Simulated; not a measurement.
# NbZn3: stress in a strained cell

Aim: deform NbZn3 (zz strain of -1 %) and compute stress, forces and field gradients with LAPW, PAW and all-electron datasets made for the crystal.

Computed with an electronic-structure code (DFT PBEsol, scalar-relativistic, unless a step's input says otherwise).

## 1. The starting structure

It takes space group Pm-3m (No. 221, cubic). The conventional cell has a = 3.934 Å, b = 3.934 Å, c = 3.934 Å, α = 90.00°, β = 90.00°, γ = 90.00°. Around Nb (site symmetry m-3m) lie 12 Zn at 2.78 Å. Around Zn (site symmetry 4/mmm) lie 4 Nb at 2.78 Å and 8 Zn at 2.78 Å.

Coordinates:

```
Nb Zn
1.0
     3.93400    0.00000    0.00000
     0.00000    3.93400    0.00000
     0.00000    0.00000    3.93400
Nb Zn
1 3
Direct
  0.00000 0.00000 0.00000
  0.00000 0.50000 0.50000
  0.50000 0.00000 0.50000
  0.50000 0.50000 0.00000
```

Atoms are numbered in the order of the input: Nb1, Zn2, Zn3, Zn4.

## 2. After the deformation

Space group Pm-3m before, P4/mmm after.

## 3. LAPW, all electrons

input.yaml reads:

```yaml
crystal:
  lattice:
    - [3.934, 0.0, 0.0]
    - [0.0, 3.934, 0.0]
    - [0.0, 0.0, 3.89466]
  atoms:
    - { symbol: Nb, position: [0.0, 0.0, 0.0] }
    - { symbol: Zn, position: [0.0, 0.5, 0.5] }
    - { symbol: Zn, position: [0.5, 0.0, 0.5] }
    - { symbol: Zn, position: [0.5, 0.5, 0.0] }
kpoints:
  mp_grid: { grid: [10, 10, 10] }
  band_path:
    path:
      - [0.0, 0.0, 0.0]
      - [0.0, 0.5, 0.0]
      - [0.5, 0.5, 0.0]
      - [0.0, 0.0, 0.0]
      - [0.0, 0.0, 0.5]
      - [0.0, 0.5, 0.5]
      - [0.5, 0.5, 0.5]
      - [0.0, 0.0, 0.5]
      - [0.0, 0.5, 0.0]
    npoints: 5
scf:
  occupations: { method: fermi_dirac, width: 0.05 }
hamiltonian:
  xc: pbesol
  pseudopotentials: { kind: all_electron, lapw: { basis_error: 0.001 } }
output:
  forces: true
  stress: true
  eigenvalues: true
```

Started as:

```sh
$ dft run input.yaml --threads 1 --pin off --max-ram 4096MiB --backend cpu --events-out ev --progress --plain --runs-dir out
```

The program printed:

```text
LAPW: plane waves up to 7.968 Å⁻¹, error target 1.0e-3 eV per atom; small_component_spin mean_spin; Zn in spheres of 1.384 Å, 20 of its electrons in bands, Dirac shells []; Nb in spheres of 1.384 Å, 29 of its electrons in bands, Dirac shells []
Engine: dft
Pseudopotentials: kind: all_electron
Pseudopotential: Nb, LAPW, valence charge 29, Koelling and Harmon's equation, gaussian nucleus
Pseudopotential: Zn, LAPW, valence charge 20, Koelling and Harmon's equation, gaussian nucleus
Functional definition: PBEsol
  exchange = pbesol_x
  correlation = pbesol_c
Crystal: 4 atoms, lattice volume = 60.275 Å³
Basis set: ecut = 241.9157856030747 eV, 485 PW (Γ), exchange–correlation at level 2
Bands: 54, of which v1, the nominal top of the filled ones, is band 45 counted from 1 (44 counted from 0)
Symmetry: 16 space group operations
Space group: P4/mmm (ITA 123), of the structure as read, at distance tolerance 3.9e-5 Å
k-points: 126 of 1000
Non-local potential: Nb, projectors of the file, none
Non-local potential: Zn, projectors of the file, none
Initial density: superposition of atomic densities (chi_scale 0.1, normalization cell, long waves kept (reshape's long-wave potential 0.00 eV rms))
Initial wavefunctions: plane waves of lowest kinetic energy (no species holds an atomic orbital)
Functional: x = pbesol(κ = 0.804, μ = 0.12345679012345678), c = pbesol(β = 0.046)
iter 1 solved again at ethr=6.89e-4 eV; its pass at ethr=1.00e-1 eV (dr2=6.13e-1 eV) is discarded
SCF iter   1: F=—  HF=-250395.435134 eV  |F-HF|=—  |Δ(HF+E_count)|=         —  Δρ=3.16e-2  dr2=6.14e-1  ethr=6.89e-4  ⟨swp⟩=2.5  Hψ=41930  notcnv=0
preconditioner: auto → Kerker (q_TF=auto, 2.911 Å⁻¹)  [metal: Δε(μ)=0.058 eV  Ē_g=13.920 eV  σ=0.050 eV  W_gap=0.28  n_scr=26 (ndim 8)  ℏωp=32.8 eV  f_vac=0.000  D(μ)=1.05/eV (n_scr^D=6)]
SCF iter   2: F=—  HF=-250394.781784 eV  |F-HF|=—  |Δ(HF+E_count)|=   6.53e-1  Δρ=1.55e-2  dr2=2.09e-1  ethr=6.89e-4  ⟨swp⟩=2.0  Hψ=20919  notcnv=0
SCF iter   3: F=—  HF=-250394.415718 eV  |F-HF|=—  |Δ(HF+E_count)|=   3.66e-1  Δρ=1.30e-2  dr2=1.63e-1  ethr=2.34e-4  ⟨swp⟩=2.0  Hψ=20580  notcnv=0
SCF iter   4: F=—  HF=-250394.367885 eV  |F-HF|=—  |Δ(HF+E_count)|=         —  Δρ=9.69e-3  dr2=8.59e-2  ethr=1.84e-4  ⟨swp⟩=2.0  Hψ=19472  notcnv=0
the basis was enlarged: its passes take 295.9 KiB over the memory plan, 1 of 1 planned eigensolver slots
SCF iter   5: F=—  HF=-250394.345006 eV  |F-HF|=—  |Δ(HF+E_count)|=   2.29e-2  Δρ=4.30e-3  dr2=2.10e-2  ethr=9.66e-5  ⟨swp⟩=2.0  Hψ=19623  notcnv=0
iter 6 solved again at ethr=9.10e-7 eV; its pass at ethr=2.36e-5 eV (dr2=8.10e-4 eV) is discarded
SCF iter   6: F=—  HF=-250394.340038 eV  |F-HF|=—  |Δ(HF+E_count)|=   4.97e-3  Δρ=9.40e-4  dr2=8.11e-4  ethr=9.10e-7  ⟨swp⟩=2.0  Hψ=33836  notcnv=0
SCF iter   7: F=—  HF=-250394.339805 eV  |F-HF|=—  |Δ(HF+E_count)|=   2.33e-4  Δρ=2.71e-4  dr2=5.05e-5  ethr=9.10e-7  ⟨swp⟩=2.0  Hψ=19752  notcnv=0
SCF iter   8: F=—  HF=-250394.339778 eV  |F-HF|=—  |Δ(HF+E_count)|=   2.72e-5  Δρ=2.11e-4  dr2=2.88e-5  ethr=5.67e-8  ⟨swp⟩=2.0  Hψ=19754  notcnv=0
SCF iter   9: F=—  HF=-250394.339770 eV  |F-HF|=—  |Δ(HF+E_count)|=   7.24e-6  Δρ=8.95e-5  dr2=7.66e-6  ethr=3.24e-8  ⟨swp⟩=2.0  Hψ=19752  notcnv=0
SCF iter  10: F=—  HF=-250394.339769 eV  |F-HF|=—  |Δ(HF+E_count)|=   1.03e-6  Δρ=2.21e-5  dr2=6.19e-7  ethr=8.61e-9  ⟨swp⟩=2.0  Hψ=19753  notcnv=0
SCF iter  11: F=-250394.339769 eV  HF=-250394.339769 eV  |F-HF|=9.98e-8  |Δ(HF+E_count)|=   1.33e-7  Δρ=9.21e-6  dr2=7.38e-8  ethr=6.96e-10  ⟨swp⟩=2.0  Hψ=19752  notcnv=0
SCF 1 converged in 11 iterations: F = -250394.339769 eV  dr2 = 7.38e-8
NSCF: frozen V_eff on 41 k-points
SCF converged after 11 iterations
Free energy (F): -250394.339769 eV
Harris-Foulkes:  -250394.339769 eV  (|F-HF|=9.98e-8)
Internal energy: -250394.330608 eV  (E = F + TS)
E sigma→0 (E₀):  -250394.335189 eV
Entropy (-TS):   -0.009161 eV (-2.290 meV/atom)
Fermi energy:    15.962616 eV
--- Per-component energies (eV) ---
  E_band       = -5275.481988
  E_kinetic    = 256653.890655
  E_xc         = -8916.602362
  E_electrostatic = -498131.618901  (all electrons and nuclei)
  E_smearing   = -0.009161  (= −TS)
  E_closure    = 0.000000  (closes the sum)
  E_atoms      = -250378.000696  (free atoms, spherical and without spin; not in F)
  Σ components = -250394.339769   (vs F -250394.339769, Δ=0.00e0)
  Basis errors (estimates in eV, not in F): energy 2.2e-4 per atom: plane waves 1.8e-4 (9.3e-5 summed), levels above the bands 8.6e-83, relativity 1.2e-8, radial functions 3.9e-5, core shells 3.2e-7; eigenvalues (radial functions only) 4.5e-6; not estimated: angular momenta, meshes, grids; target (lapw.basis_error) 1.0e-3; muffin-tin radii Zn 1.384 Å, Nb 1.384 Å
--- Forces (eV/Å), atoms counted from 1 ---
  atom   1  Nb    -0.00000000     0.00000000     0.00000000
  atom   2  Zn     0.00000000     0.00000000     0.00000000
  atom   3  Zn    -0.00000000    -0.00000000     0.00000000
  atom   4  Zn     0.00000000     0.00000000     0.00000000
  max |Σ_I F_I| component: 1.97e-31 eV/Å
--- Stress (GPa, compression-positive) ---
       -4.656896       0.000000       0.000000
        0.000000      -4.656896       0.000000
        0.000000       0.000000      -3.493688
  P = ⅓ Tr σ = -4.2692 GPa (-42.692 kbar)
--- Band table (eV; the first three rows and the last of 126) ---
  k-point 0: bands = ["-326.7319", "-326.7319", "-326.7294", "-176.5984", "-176.5964", "-176.5817", "-176.5795", "-176.5795", "-109.4473", "-109.4381", "-109.4369", "-63.7796", "-63.7693", "-63.7693", "-63.7491", "-63.7491", "-63.7419", "-63.7418", "-63.7403", "-63.7403", "-38.5387", "-14.6406", "-14.6406", "-14.6285", "6.7034", "8.4448", "8.5281", "8.5397", "8.5561", "8.5561", "8.5603", "9.2528", "9.2528", "9.2671", "9.5525", "9.5636", "9.7850", "9.8421", "9.8497", "9.8497", "14.5736", "14.6533", "16.3528", "16.3528", "16.5159", "17.4713", "17.5105", "17.5105", "21.8167", "22.6950", "22.7219", "24.0225", "24.0225", "24.0880"]
  k-point 1: bands = ["-326.7319", "-326.7319", "-326.7294", "-176.5984", "-176.5964", "-176.5817", "-176.5795", "-176.5795", "-109.4472", "-109.4382", "-109.4369", "-63.7795", "-63.7692", "-63.7692", "-63.7492", "-63.7492", "-63.7420", "-63.7418", "-63.7403", "-63.7403", "-38.5384", "-14.6405", "-14.6405", "-14.6340", "6.8147", "8.4698", "8.5634", "8.5646", "8.5749", "8.5796", "8.5796", "9.2542", "9.2615", "9.2615", "9.5480", "9.5539", "9.7701", "9.8091", "9.8091", "9.8421", "14.2384", "14.5944", "16.1015", "16.1015", "16.5572", "17.4693", "17.8098", "17.8098", "21.9925", "22.0134", "23.1455", "24.1518", "24.1518", "24.6986"]
  k-point 2: bands = ["-326.7319", "-326.7319", "-326.7294", "-176.5984", "-176.5964", "-176.5817", "-176.5795", "-176.5795", "-109.4472", "-109.4382", "-109.4369", "-63.7791", "-63.7687", "-63.7687", "-63.7496", "-63.7496", "-63.7425", "-63.7418", "-63.7403", "-63.7403", "-38.5379", "-14.6481", "-14.6399", "-14.6399", "7.1403", "8.5401", "8.6161", "8.6311", "8.6489", "8.6489", "8.6619", "9.2174", "9.2835", "9.2835", "9.5057", "9.5564", "9.6977", "9.6977", "9.7268", "9.8422", "13.2294", "14.6539", "15.6589", "15.6589", "16.7598", "17.4641", "18.4241", "18.4241", "20.9373", "22.1066", "24.2467", "24.2467", "24.5656", "25.4835"]
  k-point 125: bands = ["-326.7319", "-326.7319", "-326.7294", "-176.5984", "-176.5964", "-176.5817", "-176.5795", "-176.5795", "-109.4471", "-109.4376", "-109.4376", "-63.7847", "-63.7659", "-63.7606", "-63.7544", "-63.7544", "-63.7474", "-63.7392", "-63.7392", "-63.7353", "-38.5331", "-14.6762", "-14.6762", "-14.6697", "8.4218", "8.4218", "8.4238", "8.5850", "9.0699", "9.0907", "9.0907", "9.2636", "9.2698", "9.2698", "9.3707", "9.3854", "9.7815", "9.7815", "9.7884", "13.0850", "13.0850", "13.1296", "13.4825", "14.9468", "14.9468", "14.9945", "18.0509", "18.0956", "20.5321", "21.1907", "21.2762", "21.2762", "30.3613", "30.5546"]
```

Wall time 2.1 min (1 thread of Arm Neoverse V1, shared host); peak memory 0.99 GiB.

Read from it: pressure -4.27 GPa; no gap.

## 4. Frozen-core PAW

input.yaml reads:

```yaml
crystal:
  lattice:
    - [3.934, 0.0, 0.0]
    - [0.0, 3.934, 0.0]
    - [0.0, 0.0, 3.89466]
  atoms:
    - { symbol: Nb, position: [0.0, 0.0, 0.0] }
    - { symbol: Zn, position: [0.0, 0.5, 0.5] }
    - { symbol: Zn, position: [0.5, 0.0, 0.5] }
    - { symbol: Zn, position: [0.5, 0.5, 0.0] }
kpoints:
  mp_grid: { grid: [10, 10, 10] }
scf:
  occupations: { method: fermi_dirac, width: 0.05 }
hamiltonian:
  xc: pbesol
  pseudopotentials: { kind: paw }
output:
  forces: true
  stress: true
  eigenvalues: true
  efg: { contact_densities: true }
```

Started as:

```sh
$ dft run input.yaml --threads 1 --pin off --max-ram 4096MiB --backend cpu --events-out ev --progress --plain --runs-dir out
```

The program printed:

```text
Nb: output.efg is read without spin–orbit coupling, which moves field gradients at and beside such atoms by some per cent and up to a factor of two; PAW files take it under magnetization.noncollinear and magnetization.spin_orbit
[... 1 set-up line as earlier in the session ...]
Pseudopotentials: kind: paw
Pseudopotential: Nb, paw, valence charge 13, recommended cutoff 420 eV (normal)
Pseudopotential: Zn, paw, valence charge 12, recommended cutoff 420 eV (normal)
[... 3 set-up lines as earlier in the session ...]
Crystal: 4 atoms, lattice volume = 60.275 Å³
Basis set: ecut = 420 eV, 1205 PW (Γ), exchange–correlation on 54×54×54 points (8 copies of the dense FFT grid, shifted against one another)
Bands: 30, of which v1, the nominal top of the filled ones, is band 25 counted from 1 (24 counted from 0)
[... 2 set-up lines as earlier in the session ...]
k-points: 126 of 1000
Non-local potential: Nb, projectors of the file, l = 0: 3, l = 1: 2, l = 2: 2, l = 3: 1
Non-local potential: Zn, projectors of the file, l = 0: 2, l = 1: 2, l = 2: 3, l = 3: 1
PAW form: soft (Blöchl's): semilocal exchange-correlation on the pseudo side does not see the compensation charge
PAW frozen core: Nb, regenerated for the run's functional, and the local potential with it (the file was generated under x = pbe(κ = 0.804, μ = 0.2195149727645171), c = pbe(β = 0.06672455060314922))
PAW frozen core: Zn, regenerated for the run's functional, and the local potential with it (the file was generated under x = pbe(κ = 0.804, μ = 0.2195149727645171), c = pbe(β = 0.06672455060314922))
PAW one-centre angular grid: Nb, 590 points (default); XC on 64 Gauss nodes
PAW one-centre angular grid: Zn, 590 points (default); XC on 64 Gauss nodes
Initial density: superposition of atomic densities (neutral atoms: chi_scale 0, normalization atom), corrected by the library's trained network
Initial wavefunctions: pseudopotential atomic-orbital guess
[... 1 set-up line as earlier in the session ...]
SCF iter   1: F=—  HF=-14338.877736 eV  |F-HF|=—  |Δ(HF+E_count)|=         —  Δρ=8.76e-3  dr2=6.60e-2  ethr=1.77e-3  ⟨swp⟩=6.0  Hψ=17187  notcnv=0
preconditioner: auto → Kerker (q_TF=auto, 2.636 Å⁻¹)  [metal: Δε(μ)=0.072 eV  Ē_g=12.224 eV  σ=0.050 eV  W_gap=0.34  n_scr=18 (ndim 8)  ℏωp=32.8 eV  f_vac=0.000  D(μ)=1.20/eV (n_scr^D=6)]
SCF iter   2: F=—  HF=-14338.863477 eV  |F-HF|=—  |Δ(HF+E_count)|=   1.43e-2  Δρ=2.62e-3  dr2=9.44e-3  ethr=1.35e-4  ⟨swp⟩=3.0  Hψ=7920  notcnv=0  defer=95
SCF iter   3: F=—  HF=-14338.861805 eV  |F-HF|=—  |Δ(HF+E_count)|=   1.67e-3  Δρ=2.02e-3  dr2=1.65e-3  ethr=1.93e-5  ⟨swp⟩=2.1  Hψ=6527  notcnv=0  defer=95
SCF iter   4: F=—  HF=-14338.861267 eV  |F-HF|=—  |Δ(HF+E_count)|=   5.37e-4  Δρ=5.89e-4  dr2=2.87e-4  ethr=3.37e-6  ⟨swp⟩=2.0  Hψ=5648  notcnv=0  defer=95
SCF iter   5: F=—  HF=-14338.861184 eV  |F-HF|=—  |Δ(HF+E_count)|=   8.35e-5  Δρ=1.97e-4  dr2=4.18e-5  ethr=5.87e-7  ⟨swp⟩=2.0  Hψ=6631  notcnv=0  defer=95
SCF iter   6: F=—  HF=-14338.861183 eV  |F-HF|=—  |Δ(HF+E_count)|=   1.21e-6  Δρ=6.69e-5  dr2=3.86e-6  ethr=8.52e-8  ⟨swp⟩=2.0  Hψ=6011  notcnv=0  defer=95
SCF iter   7: F=—  HF=-14338.861182 eV  |F-HF|=—  |Δ(HF+E_count)|=   4.57e-7  Δρ=3.98e-5  dr2=5.31e-7  ethr=7.88e-9  ⟨swp⟩=2.0  Hψ=6261  notcnv=0  defer=95
SCF iter   8: F=—  HF=-14338.861182 eV  |F-HF|=—  |Δ(HF+E_count)|=   2.03e-7  Δρ=1.97e-5  dr2=1.23e-7  ethr=2.04e-10  ⟨swp⟩=8.2  Hψ=17732  notcnv=0
SCF iter   9: F=-14338.861182 eV  HF=-14338.861182 eV  |F-HF|=1.06e-8  |Δ(HF+E_count)|=   2.86e-8  Δρ=4.59e-6  dr2=1.03e-8  ethr=2.04e-10  ⟨swp⟩=4.0  Hψ=12900  notcnv=0
SCF 1 converged in 9 iterations: F = -14338.861182 eV  dr2 = 1.03e-8
SCF converged after 9 iterations
Free energy (F): -14338.861182 eV
Harris-Foulkes:  -14338.861182 eV  (|F-HF|=1.06e-8)
Internal energy: -14338.852017 eV  (E = F + TS)
E sigma→0 (E₀):  -14338.856599 eV
Entropy (-TS):   -0.009165 eV (-2.291 meV/atom)
Fermi energy:    13.175804 eV
--- Per-component energies (eV) ---
  E_band       = 118.017608
  E_kinetic    = 788.244095
  E_local      = -5152.915790  (includes V_loc(G=0)·N_el)
  E_nonlocal   = 1952.316800
  E_hartree    = 2088.601964
  E_xc         = -585.033324
  E_vxc        = -374.437340  (∫ρ·V_xc dr)
  E_paw        = -8375.948141  (= ΣΔE_a)
  E_vpaw       = -1272.395997  (= ΣTr[D̂ρ^β])
  E_aug_tail   = -0.001046  (compensation charges beyond the density's cutoff)
  E_ewald      = -5056.697350
  E_core_change = 2.580774  (= ΣΔE_core)
  E_smearing   = -0.009165  (= −TS)
  E_closure    = -0.000000  (closes the sum)
  Σ components = -14338.861182   (vs F -14338.861182, Δ=0.00e0)
--- Forces (eV/Å), atoms counted from 1 ---
  atom   1  Nb     0.00000000     0.00000000     0.00000000
  atom   2  Zn     0.00000000    -0.00000000     0.00000000
  atom   3  Zn     0.00000000     0.00000000     0.00000000
  atom   4  Zn     0.00000000     0.00000000     0.00000000
  max |Σ_I F_I| component: 7.83e-29 eV/Å
--- Stress (GPa, compression-positive) ---
       -4.665932       0.000000       0.000000
        0.000000      -4.665932       0.000000
        0.000000       0.000000      -3.502114
  P = ⅓ Tr σ = -4.2780 GPa (-42.780 kbar)
--- PAW observables at the nuclei: V_zz in 10²¹ V/m², potentials from the cell's mean, atoms counted from 1 ---
  atom   1  Nb V_zz =    -0.620358   η = 0.0000   by run symmetry: allowed
            electrostatic potential = -6140.486801 V   contact ρ = 540021.299155 e/Å³
  atom   2  Zn V_zz =    +6.501888   η = 0.0046   by run symmetry: allowed
            electrostatic potential = -3949.239766 V   contact ρ = 166284.925391 e/Å³
  atom   3  Zn V_zz =    +6.501888   η = 0.0046   by run symmetry: allowed
            electrostatic potential = -3949.239766 V   contact ρ = 166284.925391 e/Å³
  atom   4  Zn V_zz =    +6.459546   η = 0.0000   by run symmetry: allowed
            electrostatic potential = -3949.226799 V   contact ρ = 166284.746718 e/Å³
--- Band table (eV; the first three rows and the last of 126) ---
  k-point 0: bands = ["-41.3257", "-17.4302", "-17.4302", "-17.4180", "3.9180", "5.6454", "5.7324", "5.7439", "5.7573", "5.7573", "5.7617", "6.4530", "6.4530", "6.4675", "6.7500", "6.7610", "6.9853", "7.0397", "7.0472", "7.0472", "11.7866", "11.8663", "13.5663", "13.5663", "13.7294", "14.6845", "14.7237", "14.7237", "19.0308", "19.9076"]
  k-point 1: bands = ["-41.3255", "-17.4300", "-17.4300", "-17.4234", "4.0292", "5.6704", "5.7675", "5.7687", "5.7762", "5.7807", "5.7807", "6.4546", "6.4617", "6.4617", "6.7455", "6.7514", "6.9704", "7.0067", "7.0067", "7.0397", "11.4515", "11.8074", "13.3150", "13.3150", "13.7707", "14.6825", "15.0232", "15.0232", "19.2055", "19.2272"]
  k-point 2: bands = ["-41.3249", "-17.4375", "-17.4294", "-17.4294", "4.3547", "5.7407", "5.8171", "5.8349", "5.8498", "5.8498", "5.8658", "6.4180", "6.4837", "6.4837", "6.7033", "6.7539", "6.8955", "6.8955", "6.9272", "7.0398", "10.4424", "11.8670", "12.8723", "12.8723", "13.9731", "14.6771", "15.6376", "15.6376", "18.1508", "19.3200"]
  k-point 125: bands = ["-41.3201", "-17.4659", "-17.4659", "-17.4592", "5.6252", "5.6252", "5.6272", "5.7879", "6.2704", "6.2911", "6.2911", "6.4617", "6.4680", "6.4680", "6.5712", "6.5860", "6.9802", "6.9802", "6.9872", "10.2966", "10.2966", "10.3411", "10.6944", "12.1609", "12.1609", "12.2087", "15.2636", "15.3084", "17.7491", "18.4034"]
```

Wall time 19 s (1 thread of Arm Neoverse V1, shared host); peak memory 0.49 GiB.

This run gives: pressure -4.28 GPa; no gap; Vzz Nb1 -0.62 (η = 0.00), Zn2 6.50 (η = 0.00), Zn4 6.46 (η = 0.00) (10²¹ V/m²).

[end of part 1 of 2]
